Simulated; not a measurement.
# Si2Mo(101) (I4/mmm bulk, slab 8 Å thick) with one Ge in place of Si in a 2 × 2 cell: relaxation and tunnelling images

The task: relax Si2Mo(101) (I4/mmm bulk, slab 8 Å thick) with one Ge in place of Si in a 2 × 2 cell and compute the vacuum tail of its states by energy, as an STM tip samples it.

Method: DFT LDA, scalar-relativistic, plane waves, PAW.

### 1 The structure to begin with

Symmetry: Cm, No. 8, monoclinic system. Conventional cell: a = 16.975 Å, b = 6.400 Å, c = 24.902 Å, α = 90.00°, β = 90.00°, γ = 90.00°. Si (site symmetry 1) has 2 Si at 2.61 Å and 3 Mo at 2.62 Å in its first shell of neighbours. Around Si (site symmetry m) lie 2 Si at 2.61 Å and 3 Mo at 2.62 Å. Around Mo (site symmetry 1) lie 8 Si at 2.62 Å. Mo (site symmetry m) has 8 Si at 2.62 Å in its first shell of neighbours. Around Si (site symmetry m) lie 5 Si at 2.61 to 2.63 Å and 5 Mo at 2.62 Å. Si (site symmetry 1) has 5 Si at 2.61 to 2.63 Å and 5 Mo at 2.62 Å in its first shell of neighbours. Only part of the 27 independent sites is listed.

Structure file:

```xyz
36
Lattice="6.4000 0.0000 0.0000 -3.2000 8.4874 0.0000 0.0000 0.0000 24.9016" Properties=species:S:1:pos:R:3 pbc="T T T"
Si    0.0000    3.6310    8.5000
Si   -1.6000    7.8747    8.5000
Si    3.2000    3.6310    8.5000
Si    1.6000    7.8747    8.5000
Mo    0.0000    1.2065    9.4870
Mo   -1.6000    5.4502    9.4870
Mo    3.2000    1.2065    9.4870
Mo    1.6000    5.4502    9.4870
Si    1.6000    3.0257   10.4739
Si    0.0000    7.2693   10.4739
Si    4.8000    3.0257   10.4739
Si    3.2000    7.2693   10.4739
Si    1.6000    0.5938   11.4638
Si    0.0000    4.8375   11.4638
Si    4.8000    0.5938   11.4638
Si    3.2000    4.8375   11.4638
Mo    0.0000    2.4130   12.4508
Mo   -1.6000    6.6567   12.4508
Mo    3.2000    2.4130   12.4508
Mo    1.6000    6.6567   12.4508
Si    1.6000    4.2322   13.4378
Si    0.0000    8.4758   13.4378
Si    4.8000    4.2322   13.4378
Si    3.2000    8.4758   13.4378
Si    1.6000    1.8003   14.4277
Si    0.0000    6.0440   14.4277
Si    4.8000    1.8003   14.4277
Si    3.2000    6.0440   14.4277
Mo    0.0000    3.6195   15.4146
Mo   -1.6000    7.8632   15.4146
Mo    3.2000    3.6195   15.4146
Mo    1.6000    7.8632   15.4146
Si    0.0000    1.1950   16.4016
Si   -1.6000    5.4387   16.4016
Si    3.2000    1.1950   16.4016
Ge    1.6000    5.4387   16.4016
```

Slab cut from the bulk at the bulk's listed lattice constants, lower half held.

### 2 Relaxing the atoms

Contents of input.yaml:

```yaml
crystal:
  lattice:
    - [6.4, 0.0, 0.0]
    - [-3.2, 8.48736242, 0.0]
    - [0.0, 0.0, 24.9016023957]
  atoms:
    - { symbol: Si, position: [0.213907855, 0.42781571, 0.3413434953] }
    - { symbol: Si, position: [0.213907855, 0.92781571, 0.3413434953] }
    - { symbol: Si, position: [0.713907855, 0.42781571, 0.3413434953] }
    - { symbol: Si, position: [0.713907855, 0.92781571, 0.3413434953] }
    - { symbol: Mo, position: [0.071076245, 0.142152485, 0.3809778651] }
    - { symbol: Mo, position: [0.071076245, 0.642152485, 0.3809778651] }
    - { symbol: Mo, position: [0.571076245, 0.142152485, 0.3809778651] }
    - { symbol: Mo, position: [0.571076245, 0.642152485, 0.3809778651] }
    - { symbol: Si, position: [0.42824463, 0.356489265, 0.420612235] }
    - { symbol: Si, position: [0.42824463, 0.856489265, 0.420612235] }
    - { symbol: Si, position: [0.92824463, 0.356489265, 0.420612235] }
    - { symbol: Si, position: [0.92824463, 0.856489265, 0.420612235] }
    - { symbol: Si, position: [0.2849841, 0.069968195, 0.4603656301] }
    - { symbol: Si, position: [0.2849841, 0.569968195, 0.4603656301] }
    - { symbol: Si, position: [0.7849841, 0.069968195, 0.4603656301] }
    - { symbol: Si, position: [0.7849841, 0.569968195, 0.4603656301] }
    - { symbol: Mo, position: [0.142152485, 0.284304975, 0.5] }
    - { symbol: Mo, position: [0.142152485, 0.784304975, 0.5] }
    - { symbol: Mo, position: [0.642152485, 0.284304975, 0.5] }
    - { symbol: Mo, position: [0.642152485, 0.784304975, 0.5] }
    - { symbol: Si, position: [0.499320875, 0.49864175, 0.5396343699] }
    - { symbol: Si, position: [0.499320875, 0.99864175, 0.5396343699] }
    - { symbol: Si, position: [0.999320875, 0.49864175, 0.5396343699] }
    - { symbol: Si, position: [0.999320875, 0.99864175, 0.5396343699] }
    - { symbol: Si, position: [0.35606034, 0.21212068, 0.579387765] }
    - { symbol: Si, position: [0.35606034, 0.71212068, 0.579387765] }
    - { symbol: Si, position: [0.85606034, 0.21212068, 0.579387765] }
    - { symbol: Si, position: [0.85606034, 0.71212068, 0.579387765] }
    - { symbol: Mo, position: [0.21322873, 0.42645746, 0.6190221349] }
    - { symbol: Mo, position: [0.21322873, 0.92645746, 0.6190221349] }
    - { symbol: Mo, position: [0.71322873, 0.42645746, 0.6190221349] }
    - { symbol: Mo, position: [0.71322873, 0.92645746, 0.6190221349] }
    - { symbol: Si, position: [0.07039712, 0.14079424, 0.6586565047] }
    - { symbol: Si, position: [0.07039712, 0.64079424, 0.6586565047] }
    - { symbol: Si, position: [0.57039712, 0.14079424, 0.6586565047] }
    - { symbol: Ge, position: [0.57039712, 0.64079424, 0.6586565047] }
basis:
  ecutwfc: 420.0
  fft_grid_basis: typed
kpoints:
  mp_grid: { grid: [5, 3, 1] }
hamiltonian:
  xc: lda
  pseudopotentials: { kind: paw }
scf:
  occupations: { method: gaussian, width: 0.1 }
output:
  forces: true
  eigenvalues: true
efield:
  axis: 3
  dipole_correction: true
  ramp_width: 0.04
relax:
  adjacent_minimum: "off"
  f_tol: 0.04
  max_steps: 40
  constraints: [{ sites: [0, 1, 2, 3, 4, 5, 6, 7, 8, 9, 10, 11, 12, 13, 14, 15] }]
```

On the command line:

```
> dft run input.yaml --threads 4 --pin off --max-ram 8847MiB --backend cpu --events-out ev --progress --plain --runs-dir out
```

Output:

```text
Warning: crystal.symmetry: narrowed to the stabiliser of the k-point mesh — unitary ops 2 → 1; excluded 1 operation that carries a point of the 5×3×1 mesh (shift [0, 0, 0]) off the mesh (the run samples exactly the mesh kpoints.mp_grid names, as under crystal.symmetry.detect: false, and its converged state has the mesh's symmetry, not the crystal's; ε∞, the Born charges and the force constants of a linear response (`dielectric:` by the response, `phonons.method: dfpt`) are averaged over those of the crystal's operations that the state keeps within a tolerance, where `mesh_tensors`, `unaveraged_element` or `gamma_mean_max_change_ev_ang2` stands beside them; a row that `dielectric.field_direction` solves alone is averaged likewise, with nothing beside; a Γ-centred mesh of equal divisions is mapped onto itself by every operation and keeps the whole group, as does a half-shifted one under kpoints.further_shifts: images)
Warning: RAYON_NUM_THREADS=4 ignored (pool sized by the plan → 4); use --threads N
Engine: dft, x86_64-unknown-linux-gnu
Pseudopotentials: kind: paw
Pseudopotential: Si, paw, valence charge 4, recommended cutoff 420 eV (normal), Si.paw
Pseudopotential: Mo, paw, valence charge 14, recommended cutoff 420 eV (normal), Mo.paw
Pseudopotential: Ge, paw, valence charge 14, recommended cutoff 420 eV (normal), Ge.paw
Functional definition: SPW92
  exchange = slater_x
  correlation = pw_c
Crystal: 36 atoms, lattice volume = 1352.633 Å³
Basis set: ecut = 420 eV, 26517 PW (Γ)
Bands: 173, of which v1, the nominal top of the filled ones, is band 137 counted from 1 (136 counted from 0)
Symmetry: 1 space group operations
k-points: 8 of 15 (time reversal used)
Non-local potential: Si, projectors of the file, l = 0: 2, l = 1: 2, l = 2: 2
Non-local potential: Mo, projectors of the file, l = 0: 3, l = 1: 2, l = 2: 2, l = 3: 1
Non-local potential: Ge, projectors of the file, l = 0: 2, l = 1: 2, l = 2: 3, l = 3: 1
PAW form: soft (Blöchl's): semilocal exchange-correlation on the pseudo side does not see the compensation charge
PAW frozen core: Si, regenerated for the run's functional, and the local potential with it (the file was generated under x = pbe(κ = 0.804, μ = 0.2195149727645171), c = pbe(β = 0.06672455060314922))
PAW frozen core: Mo, regenerated for the run's functional, and the local potential with it (the file was generated under x = pbe(κ = 0.804, μ = 0.2195149727645171), c = pbe(β = 0.06672455060314922))
PAW frozen core: Ge, regenerated for the run's functional, and the local potential with it (the file was generated under x = pbe(κ = 0.804, μ = 0.2195149727645171), c = pbe(β = 0.06672455060314922))
PAW one-centre angular grid: Si, 110 points (default); XC on 64 Gauss nodes
PAW one-centre angular grid: Mo, 590 points (default); XC on 64 Gauss nodes
PAW one-centre angular grid: Ge, 590 points (default); XC on 64 Gauss nodes
Initial density: superposition of atomic densities (neutral atoms: chi_scale 0, normalization atom), corrected by the library's trained network
Initial wavefunctions: pseudopotential atomic-orbital guess
Functional: x = slater, c = lda
SCF iter   1: F=—  HF=-76331.513409 eV  |F-HF|=—  |Δ(HF+E_count)|=         —  Δρ=5.91e-3  dr2=6.16e-1  ethr=1.77e-3  p=-0.009 e·Å  D=-1.16e-3 V/Å  ΔV_dip=0.03 eV  dr2_dipole=3.41e-2  V_vac-E_F(+/−)=5.16/5.13 eV  ⟨swp⟩=8.8  Hψ=7484  notcnv=0  defer=22
efield: sawtooth ramp at fractional position 0.9800 (placed from the atoms, in the widest stretch of the axis that holds none; the zero of the levels goes with the place), width 0.0400; the density the first Hamiltonian is built on has a dipole p = -0.009 e·Å; the dipole correction subtracts the counter field D = -1.16e-3 V/Å, which shifts the + side's vacuum level by +0.03 eV against the − side's; the planar-averaged density in the ramp window peaks in size at 1.1e-5 e/Å³
preconditioner: auto → LDOS  [metal: Δε(μ)=0.002 eV  Ē_g=6.240 eV  σ=0.100 eV  W_gap=0.01  n_scr=182 (ndim 8)  ℏωp=13.1 eV  f_vac=0.543  D(μ)=20.66/eV (n_scr^D=108)  β→1.0]
SCF iter   2: F=—  HF=-76331.463108 eV  |F-HF|=—  |Δ(HF+E_count)|=   5.03e-2  Δρ=3.00e-3  dr2=2.71e-1  ethr=2.25e-4  p=0.003 e·Å  D=4.57e-4 V/Å  ΔV_dip=-0.01 eV  dr2_dipole=8.44e-5  V_vac-E_F(+/−)=5.18/5.19 eV  ⟨swp⟩=2.4  Hψ=2765  notcnv=0  defer=190
SCF iter   3: F=—  HF=-76331.406706 eV  |F-HF|=—  |Δ(HF+E_count)|=   5.64e-2  Δρ=8.94e-4  dr2=2.27e-2  ethr=9.88e-5  p=0.004 e·Å  D=4.99e-4 V/Å  ΔV_dip=-0.01 eV  dr2_dipole=1.62e-4  V_vac-E_F(+/−)=5.18/5.19 eV  ⟨swp⟩=2.8  Hψ=2469  notcnv=0  defer=190
SCF iter   4: F=—  HF=-76331.402034 eV  |F-HF|=—  |Δ(HF+E_count)|=   4.67e-3  Δρ=1.44e-4  dr2=5.90e-4  ethr=8.27e-6  p=0.005 e·Å  D=6.70e-4 V/Å  ΔV_dip=-0.02 eV  dr2_dipole=2.08e-5  V_vac-E_F(+/−)=5.18/5.20 eV  ⟨swp⟩=2.1  Hψ=2062  notcnv=0  defer=44
SCF iter   5: F=—  HF=-76331.402020 eV  |F-HF|=—  |Δ(HF+E_count)|=   1.41e-5  Δρ=4.36e-5  dr2=4.66e-5  ethr=2.16e-7  p=0.006 e·Å  D=7.77e-4 V/Å  ΔV_dip=-0.02 eV  dr2_dipole=2.99e-7  V_vac-E_F(+/−)=5.18/5.20 eV  ⟨swp⟩=3.0  Hψ=2780  notcnv=0  defer=44
SCF iter   6: F=-76331.402027 eV  HF=-76331.402030 eV  |F-HF|=3.05e-6  |Δ(HF+E_count)|=   9.44e-6  Δρ=1.51e-5  dr2=6.60e-6  ethr=1.46e-8  p=0.006 e·Å  D=8.14e-4 V/Å  ΔV_dip=-0.02 eV  dr2_dipole=1.88e-9  V_vac-E_F(+/−)=5.18/5.20 eV  ⟨swp⟩=20.5  Hψ=8037  notcnv=0
SCF 1 converged in 6 iterations: F = -76331.402027 eV  dr2 = 6.60e-6
relax step   1: F+E_penalty+E_count = -76331.40202660 eV  Δ(F+E_penalty+E_count) = +0.000e0 eV  max|allowed force component| = 1.041e0 eV/Å  Δτ_max = 0.0000 Å  (6 SCF iters, dr2 threshold 4.00e-5 eV, accepted)
[... 13 lines left out ...]
relax step   2: F+E_penalty+E_count = -76332.02480335 eV  Δ(F+E_penalty+E_count) = -6.228e-1 eV  max|allowed force component| = 5.320e-1 eV/Å  Δτ_max = 0.1948 Å  (6 SCF iters, dr2 threshold 6.77e-5 eV, accepted)
[... 9 lines left out ...]
relax step   3: F+E_penalty+E_count = -76332.10228780 eV  Δ(F+E_penalty+E_count) = -7.748e-2 eV  max|allowed force component| = 1.684e-1 eV/Å  Δτ_max = 0.0900 Å  (6 SCF iters, dr2 threshold 1.77e-5 eV, accepted)
[... 8 lines left out ...]
relax step   4: F+E_penalty+E_count = -76332.10752289 eV  Δ(F+E_penalty+E_count) = -5.235e-3 eV  max|allowed force component| = 3.354e-2 eV/Å  Δτ_max = 0.0089 Å  (5 SCF iters, dr2 threshold 2.84e-6 eV, accepted)
[... 7 lines left out ...]
relax step   5: F+E_penalty+E_count = -76332.10752311 eV  Δ(F+E_penalty+E_count) = -2.224e-7 eV  max|allowed force component| = 3.343e-2 eV/Å  Δτ_max = 0.0000 Å  (3 SCF iters, accepted)
SCF converged after 3 iterations
Free energy (F): -76332.107523 eV
Harris-Foulkes:  -76332.107523 eV  (|F-HF|=1.47e-8)
Internal energy: -76332.008615 eV  (E = F + TS)
E sigma→0 (E₀):  -76332.058069 eV
Entropy (-TS):   -0.098908 eV (-2.747 meV/atom)
Fermi energy:    2.195176 eV
Dipole field:    D = 0.001759 V/Å  (p = 0.013147 e·Å, saw-weighted, corrected)
Work function:   Φ+ = 5.1514 eV   Φ− = 5.1952 eV
Levels:          The Fermi level and band energies are counted from a zero that moves with the ramp; work functions are not
--- Per-component energies (eV) ---
  E_band       = -4228.612000
  E_kinetic    = 6405.233909
  E_local      = -233630.994204  (includes V_loc(G=0)·N_el)
  E_nonlocal   = 2801.854978
  E_hartree    = 113136.821258
  E_xc         = -3553.487590
  E_vxc        = -3930.631672  (∫ρ·V_xc dr)
  E_paw        = -50191.414305  (= ΣΔE_a)
  E_vpaw       = -2147.681914  (= ΣTr[D̂ρ^β])
  E_aug_tail   = 0.000684  (compensation charges beyond the density's cutoff)
  E_efield     = 0.000012  (sawtooth field / dipole correction)
  E_vefield    = -0.042749  (∫n·V_field dr)
  E_ewald      = 88690.454915
  E_core_change = 9.521727  (= ΣΔE_core)
  E_smearing   = -0.098908  (= −TS)
  E_closure    = 0.000000  (closes the sum)
  Σ components = -76332.107523   (vs F -76332.107523, Δ=0.00e0)
--- Forces (eV/Å), atoms counted from 1 ---
  atom   1  Si     0.02612044     0.24298547     1.01451318
  atom   2  Si     0.02512376     0.24349792     1.02313555
  atom   3  Si     0.02060130     0.24664560     1.01362013
  atom   4  Si     0.02263817     0.24631896     1.01229528
  atom   5  Mo    -0.01588303     0.02058499     0.65057711
  atom   6  Mo    -0.01640159     0.03022543     0.66191508
  atom   7  Mo    -0.01690660     0.01571139     0.65104473
  atom   8  Mo    -0.01810939     0.03175167     0.66435884
  atom   9  Si    -0.00822291    -0.33527111    -0.93003302
  atom  10  Si    -0.01381414    -0.34511495    -0.92193522
  atom  11  Si    -0.00757045    -0.34202459    -0.92475590
  atom  12  Si    -0.00092624    -0.34514040    -0.92193711
  atom  13  Si     0.00005992     0.08362498    -0.76614907
  atom  14  Si     0.01223542     0.08101478    -0.75679425
  atom  15  Si     0.00112024     0.09582308    -0.78186863
  atom  16  Si    -0.01071809     0.08141336    -0.75649724
  atom  17  Mo    -0.00230881    -0.01318756     0.01918948
  atom  18  Mo    -0.00112354    -0.00173007     0.01708146
  atom  19  Mo     0.00068640    -0.01256307     0.02044982
  atom  20  Mo    -0.00131791    -0.01173324     0.03343302
  atom  21  Si     0.00026416     0.00132039    -0.00710994
  atom  22  Si    -0.00273477    -0.00215577    -0.03079519
  atom  23  Si     0.00069415    -0.00052024    -0.03122452
  atom  24  Si     0.00473012    -0.00200134    -0.03120740
  atom  25  Si    -0.00003414     0.02842100     0.01192604
  atom  26  Si     0.01901585     0.00404267     0.00787106
  atom  27  Si     0.00020808     0.01072892     0.01608045
  atom  28  Si    -0.01804442     0.00382094     0.00892758
  atom  29  Mo    -0.00302387     0.00076548     0.00721451
  atom  30  Mo    -0.00354439     0.02176286     0.02585595
  atom  31  Mo    -0.00347062    -0.00053426     0.00633061
  atom  32  Mo    -0.00470324     0.00447696     0.01939274
  atom  33  Si     0.00909107    -0.02843338    -0.01013372
  atom  34  Si     0.00444095    -0.01927214    -0.01226263
  atom  35  Si    -0.00097712    -0.02988113    -0.00969285
  atom  36  Ge     0.00280958    -0.00537297     0.00667523
  max |Σ_I F_I| component: 5.09e-4 eV/Å
--- Band table (eV; the first three rows and the last of 8) ---
  k-point 0: bands = ["-58.0524", "-58.0412", "-58.0330", "-58.0230", "-57.9843", "-57.9812", "-57.9672", "-57.9642", "-57.9206", "-57.9199", "-57.9028", "-57.9019", "-32.4411", "-32.4323", "-32.3817", "-32.3771", "-32.3446", "-32.3403", "-32.2642", "-32.2472", "-32.2448", "-32.2374", "-32.2369", "-32.2345", "-32.2314", "-32.2296", "-32.2279", "-32.2188", "-32.2055", "-32.2034", "-32.1892", "-32.1800", "-32.1599", "-32.1544", "-32.1497", "-32.1409", "-32.1299", "-32.1248", "-32.1180", "-32.1170", "-32.1093", "-32.1051", "-32.0824", "-32.0803", "-32.0060", "-32.0027", "-31.9982", "-31.9905", "-21.8663", "-21.8581", "-21.7720", "-21.7393", "-21.7170", "-10.4005", "-9.1734", "-8.8651", "-8.2763", "-7.4158", "-7.0060", "-6.8485", "-6.8301", "-6.7798", "-6.7510", "-6.7160", "-6.3955", "-6.3654", "-5.8630", "-5.7636", "-5.3515", "-5.1554", "-5.0291", "-4.8897", "-4.8677", "-3.9453", "-3.5960", "-3.4603", "-2.9534", "-2.8254", "-2.8206", "-2.7013", "-2.6546", "-2.6420", "-2.6222", "-2.4260", "-2.3289", "-2.3109", "-1.7965", "-1.7875", "-1.6905", "-1.6071", "-1.3896", "-1.3427", "-0.8906", "-0.8367", "-0.7954", "-0.5891", "-0.5837", "-0.4383", "-0.3972", "-0.1520", "-0.1501", "-0.0655", "-0.0226", "0.0403", "0.0494", "0.0823", "0.1316", "0.1414", "0.1884", "0.1895", "0.2167", "0.2791", "0.3046", "0.3168", "0.4838", "0.6900", "0.7021", "0.8206", "0.8349", "1.2511", "1.3367", "1.3941", "1.4029", "1.5010", "1.5105", "1.6175", "1.6259", "1.9056", "1.9089", "1.9125", "1.9536", "2.0078", "2.0373", "2.0964", "2.1064", "2.1319", "2.2270", "2.2722", "2.4191", "2.6506", "2.8454", "3.0267", "3.0468", "3.6286", "3.7133", "3.8349", "3.8694", "3.9645", "3.9672", "4.2281", "4.6340", "4.6633", "4.6865", "4.7173", "4.7822", "4.7978", "4.8082", "4.9849", "4.9909", "5.2996", "5.3063", "5.3533", "5.4090", "5.4303", "5.5052", "5.6347", "5.7753", "5.7848", "5.7930", "6.1453", "6.4776", "6.5071", "6.5203"]
[... 3 lines left out ...]
--- Relaxed structure (5 steps of the walk, 5 accepted, 0 SCFs on fresh bases) ---
  F+E_penalty+E_count = -76332.10752311 eV   max|allowed force component| = 3.343e-2 eV/Å
  atoms:
    - { symbol: Si, position: [0.21390785500000006, 0.4278157100000001, 0.3413434953000001] }
    - { symbol: Si, position: [0.21390785500000004, 0.9278157100000001, 0.3413434953000001] }
    - { symbol: Si, position: [0.713907855, 0.4278157100000001, 0.3413434953000001] }
    - { symbol: Si, position: [0.713907855, 0.9278157100000001, 0.3413434953000001] }
    - { symbol: Mo, position: [0.07107624250000003, 0.14215248500000002, 0.3809778651] }
    - { symbol: Mo, position: [0.07107624250000005, 0.6421524850000001, 0.3809778651] }
    - { symbol: Mo, position: [0.5710762425, 0.14215248500000002, 0.3809778651] }
    - { symbol: Mo, position: [0.5710762425, 0.6421524850000001, 0.3809778651] }
    - { symbol: Si, position: [0.4282446325, 0.35648926500000006, 0.420612235] }
    - { symbol: Si, position: [0.42824463250000006, 0.8564892650000001, 0.420612235] }
    - { symbol: Si, position: [0.9282446325, 0.35648926500000006, 0.420612235] }
    - { symbol: Si, position: [0.9282446325, 0.8564892650000001, 0.420612235] }
    - { symbol: Si, position: [0.2849840975000001, 0.06996819500000001, 0.46036563010000003] }
    - { symbol: Si, position: [0.2849840975000001, 0.5699681950000001, 0.46036563010000003] }
    - { symbol: Si, position: [0.7849840975, 0.06996819500000001, 0.46036563010000003] }
    - { symbol: Si, position: [0.7849840975, 0.5699681950000001, 0.46036563010000003] }
    - { symbol: Mo, position: [0.14119910040754283, 0.2821079174836623, 0.4983074842919563] }
    - { symbol: Mo, position: [0.14107876534587963, 0.7821063792757116, 0.49847550182267086] }
    - { symbol: Mo, position: [0.6409378754850005, 0.28209690371579876, 0.49831385478971135] }
    - { symbol: Mo, position: [0.6410795333294103, 0.7821129811029689, 0.49851749703578013] }
    - { symbol: Si, position: [0.49758034198360224, 0.4952643451972788, 0.5393981871964928] }
    - { symbol: Si, position: [0.4975717965962679, 0.9953558463752377, 0.5390602023842176] }
    - { symbol: Si, position: [0.9974959207689056, 0.4951016034841186, 0.5390365350015905] }
    - { symbol: Si, position: [0.9977141817207964, 0.9953741026806507, 0.5390551752122724] }
    - { symbol: Si, position: [0.3559912886305292, 0.2117902727468241, 0.5779384764787769] }
    - { symbol: Si, position: [0.3568871005926557, 0.7111108833634007, 0.5781342764935865] }
    - { symbol: Si, position: [0.8556211659652633, 0.2111703249395832, 0.5778998452355122] }
    - { symbol: Si, position: [0.85431863060593, 0.7110882838122772, 0.578131626187919] }
    - { symbol: Mo, position: [0.2080465268611651, 0.4180156509345431, 0.6133101868942743] }
    - { symbol: Mo, position: [0.20962057209258733, 0.9189224594676624, 0.6133498154961551] }
    - { symbol: Mo, position: [0.7103517306480414, 0.418055261515934, 0.6133039165132924] }
    - { symbol: Mo, position: [0.7106265265207221, 0.9208646361809224, 0.6133355598911785] }
    - { symbol: Si, position: [0.06401782284192589, 0.12743165004008944, 0.6486777512705536] }
    - { symbol: Si, position: [0.06314068780107218, 0.626996627885394, 0.6485318231242794] }
    - { symbol: Si, position: [0.5627314497121957, 0.1273866577376908, 0.6487221183470882] }
    - { symbol: Ge, position: [0.5642230082685582, 0.6293734843026662, 0.6549691119544567] }
```

Run time: 4.4 min. Hardware: 4 threads of Intel Xeon Platinum 8259CL at 2.50GHz (Skylake/Cascade Lake), shared host; peak memory 4.7 GiB.

Relaxation path:

```csv
step,E - E(step 1) (eV/cell),largest force component (eV/Å)
1,0.0000,1.0407
2,-0.6228,0.5320
3,-0.7003,0.1684
4,-0.7055,0.0335
5,-0.7055,0.0334
```

Step 1 is the start.

The cell repeats along c, and a dipole correction in the vacuum removes the field between the copies.

Atoms 1, 2, 3, 4, 5, 6, 7, 8, 9, 10, 11, 12, 13, 14, 15, 16, counted from 1, stay fixed.

Read from this run: work function 5.15 eV (top face), 5.20 eV (bottom face); dipole along +c 0.013 e·Å per cell.

[end of part 1 of 2]
